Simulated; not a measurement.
# LuF3: a trial structure relaxed, part 3 of 4

The task: take a trial cell of LuF3 to zero force and stress.

DFT PBE, scalar-relativistic, plane waves, PAW.

## (4) Coarse relaxation, continued

The end of the coarse run is made exact in the group found at a tolerance of 0.06 Å and reduced to its primitive cell.

Input file input.yaml:

```yaml
crystal:
  lattice:
    - [3.5486081553, 0.0, 0.0]
    - [0.0, 3.5486081553, 0.0]
    - [0.0, 0.0, 4.7094424016]
  atoms:
    - { symbol: Lu, position: [0.0, 0.0, 0.0980948826] }
    - { symbol: F, position: [0.5, 0.5, 0.9052304262] }
    - { symbol: F, position: [0.0, 0.5, 0.3387252146] }
    - { symbol: F, position: [0.5, 0.0, 0.3387252146] }
basis:
  ecutwfc: 420
kpoints:
  mp_grid: { grid: [6, 6, 4] }
hamiltonian:
  xc: pbe
scf:
  occupations: { method: gaussian, width: 0.1 }
  lower_state_search: "off"
output:
  forces: true
  stress: true
  eigenvalues: true
relax:
  adjacent_minimum: "off"
  f_tol: 0.04
  max_steps: 70
  cell: { stress_tol: 0.4 }
```

The run is started by

```console
$ dft run input.yaml --threads 1 --pin off --max-ram 2560MiB --backend cpu --events-out ev --progress --plain --runs-dir out
```

The log of the run, cut to the lines that bear on the results:

```text
[...]
relax step   2: F+E_penalty+E_count = -17163.46474529 eV  Δ(F+E_penalty+E_count) = -2.090e-8 eV  max|allowed force component| = 2.644e-2 eV/Å  Δτ_max = 0.0000 Å  P = -0.029 GPa  Ω = 59.304 Å³  stress off target by 2.49e-1 GPa  SCF on the basis re-selected at this cell (its energy is not [...]
SCF converged after 4 iterations
Free energy (F): -17163.464745 eV
[...]
E sigma→0 (E₀):  -17163.464745 eV
[...]
  F+E_penalty+E_count = -17163.46474529 eV   max|allowed force component| = 2.644e-2 eV/Å   (the final SCF, on the basis selected at the relaxed cell)
  cell:  # Å, volume = 59.3042 Å³
    - [3.5486081553, 0.0, 0.0]
    - [0.0, 3.5486081553, 0.0]
    - [0.0, 0.0, 4.7094424016]
  atoms:
    - { symbol: Lu, position: [0.0, 0.0, 0.09809488260000002] }
    - { symbol: F, position: [0.5, 0.5, 0.9052304262000002] }
    - { symbol: F, position: [0.0, 0.5, 0.33872521460000005] }
    - { symbol: F, position: [0.5, 0.0, 0.33872521460000005] }
```

Run time: 20 s. Hardware: 1 thread of Arm Neoverse N1, shared host; peak memory 0.35 GiB.

## (5) Full relaxation

The end of the coarse run is made exact in the group found at a tolerance of 0.06 Å and reduced to its primitive cell.

input.yaml: that of step 4 with these lines changed.

```diff
@@ -13,3 +13,3 @@
 kpoints:
-  mp_grid: { grid: [6, 6, 4] }
+  mp_grid: { grid: [6, 6, 6] }
 hamiltonian:
@@ -17,4 +17,3 @@
 scf:
-  occupations: { method: gaussian, width: 0.1 }
-  lower_state_search: "off"
+  occupations: { method: gaussian, width: 0.02 }
 output:
@@ -25,4 +24,4 @@
   adjacent_minimum: "off"
-  f_tol: 0.04
-  max_steps: 70
-  cell: { stress_tol: 0.4 }
+  f_tol: 0.01
+  max_steps: 80
+  cell: { stress_tol: 0.05 }
```

The run is started by

```console
$ dft run input.yaml --threads 1 --pin off --max-ram 2560MiB --backend cpu --events-out ev --progress --plain --runs-dir out
```

The log of the run:

```text
Warning: RAYON_NUM_THREADS=1 ignored (pool sized by the plan → 1); use --threads N
[... 9 set-up lines as earlier in the session ...]
Crystal: 4 atoms, lattice volume = 59.304 Å³
Basis set: ecut = 420 eV, 1171 PW (Γ), exchange–correlation on 48×48×64 points (8 copies of the dense FFT grid, shifted against one another)
Bands: 28, of which v1, the nominal top of the filled ones, is band 23 counted from 1 (22 counted from 0)
Symmetry: 8 space group operations
Space group: P4mm (ITA 99), of the structure as read, at distance tolerance 3.9e-5 Å
k-points: 40 of 216 (time reversal used)
[... 8 set-up lines as earlier in the session ...]
SCF iter   1: F=—  HF=-17163.472826 eV  |F-HF|=—  |Δ(HF+E_count)|=         —  Δρ=5.80e-3  dr2=1.90e-2  ethr=1.77e-3  ⟨swp⟩=5.4  Hψ=5541  notcnv=0
preconditioner: auto → Resta (q_TF=auto, 2.615 Å⁻¹)  ε∞=5.3  [insulator: Δε(μ)=4.507 eV  Ē_g=15.503 eV  σ=0.020 eV  W_gap=1.00  n_scr=18 (ndim 8)  ℏωp=32.0 eV  f_vac=0.245  D(μ)=0.00/eV (n_scr^D=0)  ε∞_Penn≈5.3]
SCF iter   2: F=—  HF=-17163.465380 eV  |F-HF|=—  |Δ(HF+E_count)|=   7.45e-3  Δρ=2.41e-3  dr2=3.37e-3  ethr=4.14e-5  ⟨swp⟩=3.0  Hψ=2701  notcnv=0  defer=40
SCF iter   3: F=—  HF=-17163.464614 eV  |F-HF|=—  |Δ(HF+E_count)|=   7.66e-4  Δρ=1.20e-3  dr2=1.39e-3  ethr=7.33e-6  ⟨swp⟩=4.0  Hψ=2283  notcnv=0  defer=40
SCF iter   4: F=—  HF=-17163.464331 eV  |F-HF|=—  |Δ(HF+E_count)|=   2.83e-4  Δρ=5.68e-4  dr2=2.29e-4  ethr=3.01e-6  ⟨swp⟩=3.0  Hψ=2310  notcnv=0  defer=40
SCF iter   5: F=—  HF=-17163.464159 eV  |F-HF|=—  |Δ(HF+E_count)|=   1.72e-4  Δρ=3.28e-4  dr2=4.47e-5  ethr=4.99e-7  ⟨swp⟩=3.1  Hψ=2558  notcnv=0  defer=40
SCF iter   6: F=—  HF=-17163.464553 eV  |F-HF|=—  |Δ(HF+E_count)|=   3.94e-4  Δρ=1.33e-4  dr2=9.33e-6  ethr=9.72e-8  ⟨swp⟩=2.1  Hψ=2039  notcnv=0  defer=40
SCF iter   7: F=—  HF=-17163.464560 eV  |F-HF|=—  |Δ(HF+E_count)|=   6.92e-6  Δρ=6.26e-5  dr2=1.57e-6  ethr=2.03e-8  ⟨swp⟩=2.0  Hψ=1900  notcnv=0  defer=40
SCF iter   8: F=—  HF=-17163.464560 eV  |F-HF|=—  |Δ(HF+E_count)|=   6.14e-7  Δρ=2.08e-5  dr2=1.67e-7  ethr=3.42e-9  ⟨swp⟩=2.1  Hψ=1947  notcnv=0  defer=40
SCF iter   9: F=-17163.464561 eV  HF=-17163.464561 eV  |F-HF|=1.25e-8  |Δ(HF+E_count)|=   2.98e-7  Δρ=9.98e-6  dr2=4.39e-8  ethr=2.17e-10  ⟨swp⟩=11.9  Hψ=6936  notcnv=0
SCF 1 converged in 9 iterations: F = -17163.464561 eV  dr2 = 4.39e-8
relax step   1: F+E_penalty+E_count = -17163.46456058 eV  Δ(F+E_penalty+E_count) = +0.000e0 eV  max|allowed force component| = 2.649e-2 eV/Å  Δτ_max = 0.0000 Å  P = -0.030 GPa  Ω = 59.304 Å³  (9 SCF iters, dr2 threshold 1.00e-7 eV, accepted)
Crystal: 4 atoms, lattice volume = 59.766 Å³
[... 2 set-up lines as earlier in the session ...]
iter 1 solved again at ethr=5.12e-6 eV; its pass at ethr=3.10e-3 eV (dr2=2.35e-3 eV) is discarded
SCF iter   1: F=—  HF=-17163.463701 eV  |F-HF|=—  |Δ(HF+E_count)|=         —  Δρ=2.44e-3  dr2=2.36e-3  ethr=5.12e-6  ⟨swp⟩=2.9  Hψ=7248  notcnv=0
preconditioner: auto → Resta (q_TF=auto, 2.612 Å⁻¹)  ε∞=5.2  [insulator: Δε(μ)=4.695 eV  Ē_g=15.528 eV  σ=0.020 eV  W_gap=1.00  n_scr=18 (ndim 8)  ℏωp=31.9 eV  f_vac=0.254  D(μ)=0.00/eV (n_scr^D=0)  ε∞_Penn≈5.2]
SCF iter   2: F=—  HF=-17163.463081 eV  |F-HF|=—  |Δ(HF+E_count)|=   6.20e-4  Δρ=1.06e-3  dr2=5.02e-4  ethr=5.12e-6  ⟨swp⟩=3.4  Hψ=2169  notcnv=0
SCF iter   3: F=—  HF=-17163.462944 eV  |F-HF|=—  |Δ(HF+E_count)|=   1.37e-4  Δρ=3.89e-4  dr2=1.19e-4  ethr=1.09e-6  ⟨swp⟩=2.9  Hψ=2163  notcnv=0
SCF iter   4: F=—  HF=-17163.463331 eV  |F-HF|=—  |Δ(HF+E_count)|=   3.87e-4  Δρ=1.81e-4  dr2=2.01e-5  ethr=2.59e-7  ⟨swp⟩=2.7  Hψ=2453  notcnv=0
SCF iter   5: F=—  HF=-17163.463334 eV  |F-HF|=—  |Δ(HF+E_count)|=   2.66e-6  Δρ=8.50e-5  dr2=6.11e-6  ethr=4.37e-8  ⟨swp⟩=3.6  Hψ=2749  notcnv=0
SCF iter   6: F=—  HF=-17163.463331 eV  |F-HF|=—  |Δ(HF+E_count)|=   2.82e-6  Δρ=5.03e-5  dr2=1.44e-6  ethr=1.33e-8  ⟨swp⟩=3.1  Hψ=2359  notcnv=0
SCF iter   7: F=—  HF=-17163.463332 eV  |F-HF|=—  |Δ(HF+E_count)|=   9.70e-7  Δρ=3.32e-5  dr2=4.37e-7  ethr=3.13e-9  ⟨swp⟩=2.0  Hψ=1993  notcnv=0
SCF iter   8: F=-17163.463332 eV  HF=-17163.463332 eV  |F-HF|=5.93e-9  |Δ(HF+E_count)|=   2.18e-8  Δρ=7.85e-6  dr2=3.98e-8  ethr=3.07e-10  ⟨swp⟩=8.2  Hψ=6812  notcnv=0
SCF 2 converged in 8 iterations: F = -17163.463332 eV  dr2 = 3.98e-8
relax step   2: F+E_penalty+E_count = -17163.46333179 eV  Δ(F+E_penalty+E_count) = +1.229e-3 eV  max|allowed force component| = 4.703e-2 eV/Å  Δτ_max = 0.0140 Å  P = +0.013 GPa  Ω = 59.766 Å³  energy of the carried Pulay correction = -1.909e-3 eV  (8 SCF iters, dr2 threshold 1.41e-7 eV, accepted)
Crystal: 4 atoms, lattice volume = 60.060 Å³
Basis set: ecut = 420 eV, 1179 PW (Γ), exchange–correlation on 48×48×64 points (8 copies of the dense FFT grid, shifted against one another)
iter 1 solved again at ethr=6.76e-6 eV; its pass at ethr=3.10e-3 eV (dr2=3.11e-3 eV) is discarded
SCF iter   1: F=—  HF=-17163.462779 eV  |F-HF|=—  |Δ(HF+E_count)|=         —  Δρ=2.32e-3  dr2=2.83e-3  ethr=6.76e-6  ⟨swp⟩=3.2  Hψ=7062  notcnv=0
preconditioner: auto → Resta (q_TF=auto, 2.610 Å⁻¹)  ε∞=5.2  [insulator: Δε(μ)=4.719 eV  Ē_g=15.537 eV  σ=0.020 eV  W_gap=1.00  n_scr=18 (ndim 8)  ℏωp=31.8 eV  f_vac=0.258  D(μ)=0.00/eV (n_scr^D=0)  ε∞_Penn≈5.2]
SCF iter   2: F=—  HF=-17163.462002 eV  |F-HF|=—  |Δ(HF+E_count)|=   7.77e-4  Δρ=8.74e-4  dr2=3.68e-4  ethr=6.15e-6  ⟨swp⟩=3.0  Hψ=2357  notcnv=0
SCF iter   3: F=—  HF=-17163.461926 eV  |F-HF|=—  |Δ(HF+E_count)|=   7.54e-5  Δρ=4.25e-4  dr2=5.42e-5  ethr=8.01e-7  ⟨swp⟩=3.0  Hψ=2392  notcnv=0
SCF iter   4: F=—  HF=-17163.462352 eV  |F-HF|=—  |Δ(HF+E_count)|=   4.26e-4  Δρ=2.97e-4  dr2=2.95e-5  ethr=1.18e-7  ⟨swp⟩=2.4  Hψ=2337  notcnv=0
SCF iter   5: F=—  HF=-17163.462348 eV  |F-HF|=—  |Δ(HF+E_count)|=   3.81e-6  Δρ=4.51e-5  dr2=1.40e-6  ethr=6.41e-8  ⟨swp⟩=2.1  Hψ=2003  notcnv=0
SCF iter   6: F=—  HF=-17163.462349 eV  |F-HF|=—  |Δ(HF+E_count)|=   9.05e-7  Δρ=4.33e-5  dr2=8.47e-7  ethr=3.04e-9  ⟨swp⟩=3.2  Hψ=2776  notcnv=0
SCF iter   7: F=—  HF=-17163.462349 eV  |F-HF|=—  |Δ(HF+E_count)|=   4.06e-8  Δρ=1.09e-5  dr2=1.17e-7  ethr=3.01e-10  ⟨swp⟩=7.2  Hψ=8263  notcnv=0
SCF iter   8: F=-17163.462349 eV  HF=-17163.462349 eV  |F-HF|=8.40e-9  |Δ(HF+E_count)|=   2.20e-8  Δρ=7.26e-6  dr2=3.28e-8  ethr=2.53e-10  ⟨swp⟩=7.5  Hψ=6411  notcnv=0
SCF 3 converged in 8 iterations: F = -17163.462349 eV  dr2 = 3.28e-8
relax step   3: F+E_penalty+E_count = -17163.46234922 eV  Δ(F+E_penalty+E_count) = +9.826e-4 eV  max|allowed force component| = 1.663e-2 eV/Å  Δτ_max = 0.0068 Å  P = +0.022 GPa  Ω = 60.060 Å³  energy of the carried Pulay correction = -3.119e-3 eV  (8 SCF iters, dr2 threshold 1.38e-7 eV, accepted)
[... from here on, the SCF cycles and remarks between the steps are left out ...]
relax step   4: F+E_penalty+E_count = -17163.46253293 eV  Δ(F+E_penalty+E_count) = -1.837e-4 eV  max|allowed force component| = 6.082e-3 eV/Å  Δτ_max = 0.0014 Å  P = +0.012 GPa  Ω = 60.033 Å³  energy of the carried Pulay correction = -3.008e-3 eV  (5 SCF iters, dr2 threshold 4.64e-8 eV, accepted)
relax step   5: F+E_penalty+E_count = -17163.46620718 eV  Δ(F+E_penalty+E_count) = -3.674e-3 eV  max|allowed force component| = 5.876e-3 eV/Å  Δτ_max = 0.0000 Å  P = +0.132 GPa  Ω = 60.033 Å³  stress off target by 2.17e-1 GPa  SCF on the basis re-selected at this cell (its energy is not comparable with the rows above)  (8 SCF iters)
relax step   6: F+E_penalty+E_count = -17163.46450559 eV  Δ(F+E_penalty+E_count) = +1.702e-3 eV  max|allowed force component| = 9.046e-3 eV/Å  Δτ_max = 0.0075 Å  P = +0.067 GPa  Ω = 60.551 Å³  energy of the carried Pulay correction = -2.198e-3 eV  (9 SCF iters, dr2 threshold 1.18e-7 eV, accepted)
relax step   7: F+E_penalty+E_count = -17163.46315842 eV  Δ(F+E_penalty+E_count) = +1.347e-3 eV  max|allowed force component| = 1.064e-3 eV/Å  Δτ_max = 0.0036 Å  P = +0.007 GPa  Ω = 60.875 Å³  energy of the carried Pulay correction = -3.630e-3 eV  (9 SCF iters, dr2 threshold 1.14e-8 eV, accepted)
relax step   8: F+E_penalty+E_count = -17163.46714171 eV  Δ(F+E_penalty+E_count) = -3.983e-3 eV  max|allowed force component| = 7.109e-4 eV/Å  Δτ_max = 0.0000 Å  P = +0.070 GPa  Ω = 60.875 Å³  stress off target by 1.43e-1 GPa  SCF on the basis re-selected at this cell (its energy is not comparable with the rows above)  (8 SCF iters)
relax step   9: F+E_penalty+E_count = -17163.46557839 eV  Δ(F+E_penalty+E_count) = +1.563e-3 eV  max|allowed force component| = 1.747e-3 eV/Å  Δτ_max = 0.0054 Å  P = +0.017 GPa  Ω = 61.300 Å³  energy of the carried Pulay correction = -1.783e-3 eV  (8 SCF iters, dr2 threshold 5.11e-8 eV, accepted)
relax step  10: F+E_penalty+E_count = -17163.46491415 eV  Δ(F+E_penalty+E_count) = +6.642e-4 eV  max|allowed force component| = 1.290e-3 eV/Å  Δτ_max = 0.0021 Å  P = +0.006 GPa  Ω = 61.456 Å³  energy of the carried Pulay correction = -2.464e-3 eV  (11 SCF iters, accepted)
relax step  11: F+E_penalty+E_count = -17163.46762084 eV  Δ(F+E_penalty+E_count) = -2.707e-3 eV  max|allowed force component| = 1.419e-3 eV/Å  Δτ_max = 0.0000 Å  P = +0.033 GPa  Ω = 61.456 Å³  stress off target by 8.71e-2 GPa  SCF on the basis re-selected at this cell (its energy is not comparable with the rows above)  (7 SCF iters)
relax step  12: F+E_penalty+E_count = -17163.46632782 eV  Δ(F+E_penalty+E_count) = +1.293e-3 eV  max|allowed force component| = 7.320e-3 eV/Å  Δτ_max = 0.0044 Å  P = -0.029 GPa  Ω = 61.789 Å³  energy of the carried Pulay correction = -1.372e-3 eV  (9 SCF iters, dr2 threshold 1.90e-8 eV, accepted)
iter 1 solved again at ethr=3.90e-7 eV; its pass at ethr=3.10e-3 eV (dr2=1.79e-4 eV) is discarded
SCF iter   1: F=—  HF=-17163.467488 eV  |F-HF|=—  |Δ(HF+E_count)|=         —  Δρ=8.24e-5  dr2=4.49e-7  ethr=3.90e-7  ⟨swp⟩=4.0  Hψ=9833  notcnv=0
preconditioner: auto → Resta (q_TF=auto, 2.597 Å⁻¹)  ε∞=5.1  [insulator: Δε(μ)=4.684 eV  Ē_g=15.505 eV  σ=0.020 eV  W_gap=1.00  n_scr=20 (ndim 8)  ℏωp=31.3 eV  f_vac=0.274  D(μ)=0.00/eV (n_scr^D=0)  ε∞_Penn≈5.1]
SCF iter   2: F=—  HF=-17163.467809 eV  |F-HF|=—  |Δ(HF+E_count)|=   3.22e-4  Δρ=3.89e-5  dr2=1.20e-7  ethr=9.77e-10  ⟨swp⟩=3.2  Hψ=2696  notcnv=0
SCF iter   3: F=—  HF=-17163.467821 eV  |F-HF|=—  |Δ(HF+E_count)|=   1.17e-5  Δρ=1.43e-5  dr2=1.51e-8  ethr=2.62e-10  ⟨swp⟩=2.1  Hψ=2060  notcnv=0
SCF iter   4: F=—  HF=-17163.467823 eV  |F-HF|=—  |Δ(HF+E_count)|=   1.44e-6  Δρ=3.49e-6  dr2=1.73e-9  ethr=3.28e-11  ⟨swp⟩=3.2  Hψ=2695  notcnv=0
SCF iter   5: F=—  HF=-17163.467823 eV  |F-HF|=—  |Δ(HF+E_count)|=   4.20e-8  Δρ=6.76e-7  dr2=1.87e-10  ethr=3.76e-12  ⟨swp⟩=3.0  Hψ=2613  notcnv=0
SCF iter   6: F=—  HF=-17163.467823 eV  |F-HF|=—  |Δ(HF+E_count)|=  3.27e-10  Δρ=4.75e-7  dr2=8.82e-11  ethr=1.00e-12  ⟨swp⟩=6.8  Hψ=6131  notcnv=0
SCF iter   7: F=-17163.467823 eV  HF=-17163.467823 eV  |F-HF|=5.09e-11  |Δ(HF+E_count)|=  3.64e-11  Δρ=1.64e-7  dr2=1.07e-11  ethr=1.00e-12  ⟨swp⟩=5.1  Hψ=6148  notcnv=0
SCF 13 converged in 7 iterations: F = -17163.467823 eV  dr2 = 1.07e-11
relax step  13: F+E_penalty+E_count = -17163.46782264 eV  Δ(F+E_penalty+E_count) = -1.495e-3 eV  max|allowed force component| = 7.193e-3 eV/Å  Δτ_max = 0.0000 Å  P = -0.015 GPa  Ω = 61.789 Å³  stress off target by 3.50e-2 GPa  SCF on the basis re-selected at this cell (its energy is not comparable with the rows above)  (7 SCF iters)
basis re-selected at this cell: Δ(F+E_penalty+E_count) = -1.495e-3 eV, ΔP = +0.014 GPa vs the last step (what re-selecting the basis moved, of the pressure what is left beyond the Pulay correction that the steps carried, after the strain that the cell walked since its last selection, with what the two solves' SCF thresholds leave and, on support functions, any second-order correction that the steps lacked; it is no measure of the basis error at this ecutwfc). This SCF's stress stands 3.50e-2 GPa from its target on what of the cell is left free (relax.cell.stress_tol is 5.00e-2 GPa) and its largest allowed force component is 7.19e-3 eV/Å (relax.f_tol is 1.00e-2 eV/Å): within both
SCF converged after 7 iterations
Free energy (F): -17163.467823 eV
Harris-Foulkes:  -17163.467823 eV  (|F-HF|=5.09e-11)
Internal energy: -17163.467823 eV  (E = F + TS)
E sigma→0 (E₀):  -17163.467823 eV
Fermi energy:    6.890565 eV
--- Per-component energies (eV) ---
  E_band       = -225.601640
  E_kinetic    = 1036.088744
  E_local      = -10000.529164  (includes V_loc(G=0)·N_el)
  E_nonlocal   = 797.492366
  E_hartree    = 4174.901850
  E_xc         = -457.815134
  E_vxc        = -565.357938  (∫ρ·V_xc dr)
  E_paw        = -7974.995445  (= ΣΔE_a)
  E_vpaw       = 156.894409  (= ΣTr[D̂ρ^β])
  E_aug_tail   = 0.006290  (compensation charges beyond the density's cutoff)
  E_ewald      = -4738.617330
  E_smearing   = -0.000000  (= −TS)
  E_closure    = -0.000000  (closes the sum)
  Σ components = -17163.467823   (vs F -17163.467823, Δ=0.00e0)
--- Forces (eV/Å), atoms counted from 1 ---
  atom   1  Lu     0.00000000     0.00000000     0.00719290
  atom   2  F     -0.00000000     0.00000000     0.00011732
  atom   3  F     -0.00000000     0.00000000    -0.00365624
  atom   4  F      0.00000000     0.00000000    -0.00365624
  max |Σ_I F_I| component: 2.26e-6 eV/Å
--- Stress (GPa, compression-positive) ---
       -0.035018       0.000000       0.000000
        0.000000      -0.035018       0.000000
        0.000000       0.000000       0.025566
  P = ⅓ Tr σ = -0.0148 GPa (-0.148 kbar)
--- Band table (eV; the first three rows and the last of 40) ---
  k-point 0: bands = ["-48.7502", "-20.0786", "-19.3800", "-19.3800", "-16.0780", "-15.7503", "-15.1911", "1.1050", "1.2364", "1.2364", "2.1339", "2.3138", "2.3138", "2.6355", "2.6660", "2.7065", "2.7065", "2.8257", "3.1272", "3.1272", "3.9370", "4.0700", "4.0700", "9.2322", "12.1386", "12.3494", "12.7066", "14.6040"]
  k-point 1: bands = ["-48.7502", "-20.0810", "-19.3799", "-19.3799", "-16.0660", "-15.7502", "-15.2014", "1.1537", "1.2309", "1.2309", "2.1290", "2.3203", "2.3203", "2.6382", "2.6659", "2.7048", "2.7048", "2.8204", "3.1284", "3.1284", "3.8226", "4.0637", "4.0637", "9.4681", "12.1915", "12.4134", "12.7096", "14.6331"]
  k-point 2: bands = ["-48.7502", "-20.0857", "-19.3798", "-19.3798", "-16.0411", "-15.7499", "-15.2230", "1.2202", "1.2202", "1.2618", "2.1192", "2.3333", "2.3333", "2.6463", "2.6659", "2.7012", "2.7012", "2.8101", "3.1311", "3.1311", "3.5901", "4.0511", "4.0511", "10.0247", "12.2891", "12.5449", "12.7157", "14.6918"]
  k-point 39: bands = ["-48.7318", "-20.1415", "-20.1415", "-19.5894", "-15.3751", "-15.2556", "-15.2556", "0.7303", "0.8841", "1.9043", "1.9610", "1.9610", "2.5507", "2.5507", "2.6689", "2.6689", "2.6881", "2.7268", "3.3821", "3.3821", "3.6030", "3.9087", "4.5487", "12.1357", "12.3424", "12.3424", "12.4204", "14.1607"]
--- Relaxed structure (9 steps of the walk, 9 accepted, 4 SCFs on fresh bases) ---
  F+E_penalty+E_count = -17163.46782264 eV   max|allowed force component| = 7.193e-3 eV/Å   (the final SCF, on the basis selected at the relaxed cell)
  cell:  # Å, volume = 61.7892 Å³
    - [3.5537479495217488, 0.0, 1.7875993014291584e-32]
    - [0.0, 3.5537479495217488, 0.0]
    - [2.3723656089352889e-32, 0.0, 4.892592417579134]
  atoms:
    - { symbol: Lu, position: [8.39532783656173e-34, 0.0, 0.1033813508324776] }
    - { symbol: F, position: [0.5, 0.5, 0.9126374708627745] }
    - { symbol: F, position: [-2.613575797200327e-33, 0.5, 0.33237845815237405] }
    - { symbol: F, position: [0.5, 0.0, 0.33237845815237405] }
```

Wall time 3.4 min (1 thread of Arm Neoverse N1, shared host); peak memory 0.37 GiB.

The steps of the relaxation:

| step | energy from step 1 (eV/cell) | largest force component (eV/Å) | pressure (GPa) | volume (Å³) |
| --- | --- | --- | --- | --- |
| 1 | 0.0000 | 0.0265 | -0.03 | 59.30 |
| 2 | 0.0012 | 0.0470 | 0.01 | 59.77 |
| 3 | 0.0022 | 0.0166 | 0.02 | 60.06 |
| 4 | 0.0020 | 0.0061 | 0.01 | 60.03 |
| 5 | -0.0016 | 0.0059 | 0.13 | 60.03 |
| 6 | 0.0001 | 0.0090 | 0.07 | 60.55 |
| 7 | 0.0014 | 0.0011 | 0.01 | 60.88 |
| 8 | -0.0026 | 0.0007 | 0.07 | 60.88 |
| 9 | -0.0010 | 0.0017 | 0.02 | 61.30 |
| 10 | -0.0004 | 0.0013 | 0.01 | 61.46 |
| 11 | -0.0031 | 0.0014 | 0.03 | 61.46 |
| 12 | -0.0018 | 0.0073 | -0.03 | 61.79 |
| 13 | -0.0033 | 0.0072 | -0.01 | 61.79 |

Step 1 is the start. Steps 5, 8, 11, 13 each repeat the geometry before them on a plane-wave basis chosen anew, so the energy can jump there without any move. The walk judges its steps with a correction for the finite basis (Pulay term) that this column leaves out, so accepted steps can climb here and lower ones be refused.

|  | before | after | change |
| --- | --- | --- | --- |
| a (Å) | 3.549 | 3.554 | +0.1 % |
| b (Å) | 3.549 | 3.554 | +0.1 % |
| c (Å) | 4.709 | 4.893 | +3.9 % |
| volume (Å³/atom) | 14.83 | 15.45 | +4.2 % |
| shortest distance (Å) | 2.105 | 2.101 | -0.2 % |
| space group (0.01 Å) | P4mm | P4mm | same |

The run keeps the 8 symmetry operations of the start, so it could not have lowered the symmetry.

## (6) Changing settings: chi_scale 0.1, eigensolver.kind davidson

Input file input.yaml:

```yaml
crystal:
  lattice:
    - [3.5537479495, 0.0, 0.0]
    - [0.0, 3.5537479495, 0.0]
    - [0.0, 0.0, 4.8925924176]
  atoms:
    - { symbol: Lu, position: [0.0, 0.0, 0.1033813508] }
    - { symbol: F, position: [0.5, 0.5, 0.9126374709] }
    - { symbol: F, position: [0.0, 0.5, 0.3323784582] }
    - { symbol: F, position: [0.5, 0.0, 0.3323784582] }
basis:
  ecutwfc: 420
kpoints:
  mp_grid: { grid: [6, 6, 6] }
hamiltonian:
  xc: pbe
scf:
  occupations: { method: gaussian, width: 0.02 }
  initial_density: { chi_scale: 0.1 }
  eigensolver: { kind: davidson }
output:
  forces: true
  eigenvalues: true
  stress: true
```

The run is started by

```console
$ dft run input.yaml --threads 1 --pin off --max-ram 2560MiB --backend cpu --events-out ev --progress --plain --runs-dir out
```

The log of the run, cut to the lines that bear on the results:

```text
Warning: RAYON_NUM_THREADS=1 ignored (pool sized by the plan → 1); use --threads N
[...]
[... 4 set-up lines as earlier in the session ...]
[...]
Crystal: 4 atoms, lattice volume = 61.789 Å³
[...]
  atom   1  Lu     0.00000000     0.00000000     0.00696557
  atom   2  F     -0.00000000     0.00000000     0.00013197
  atom   3  F      0.00000000     0.00000000    -0.00363368
  atom   4  F      0.00000000     0.00000000    -0.00363368
[...]
--- Stress (GPa, compression-positive) ---
       -0.035436       0.000000      -0.000000
        0.000000      -0.035436       0.000000
       -0.000000       0.000000       0.025666
  P = ⅓ Tr σ = -0.0151 GPa (-0.151 kbar)
--- Band table (eV; the first three rows and the last of 40) ---
[... band rows left out ...]
[...]
```

Run time: 25 s. Hardware: 1 thread of Arm Neoverse N1, shared host; peak memory 0.32 GiB.

```tsv
run	ending	energy change	pressure (GPa)	gap (eV)	force (eV/Å)	cycles	time
step 5	converged	0	0.0	4.68	0.01	-	3.4 min
variant	converged	0.0 meV/atom	0.0	4.68	0.01	12	25 s
```

With the changed start and solver the energy agrees within 0.5 meV/atom.

(Continued in part 4 of 4.)
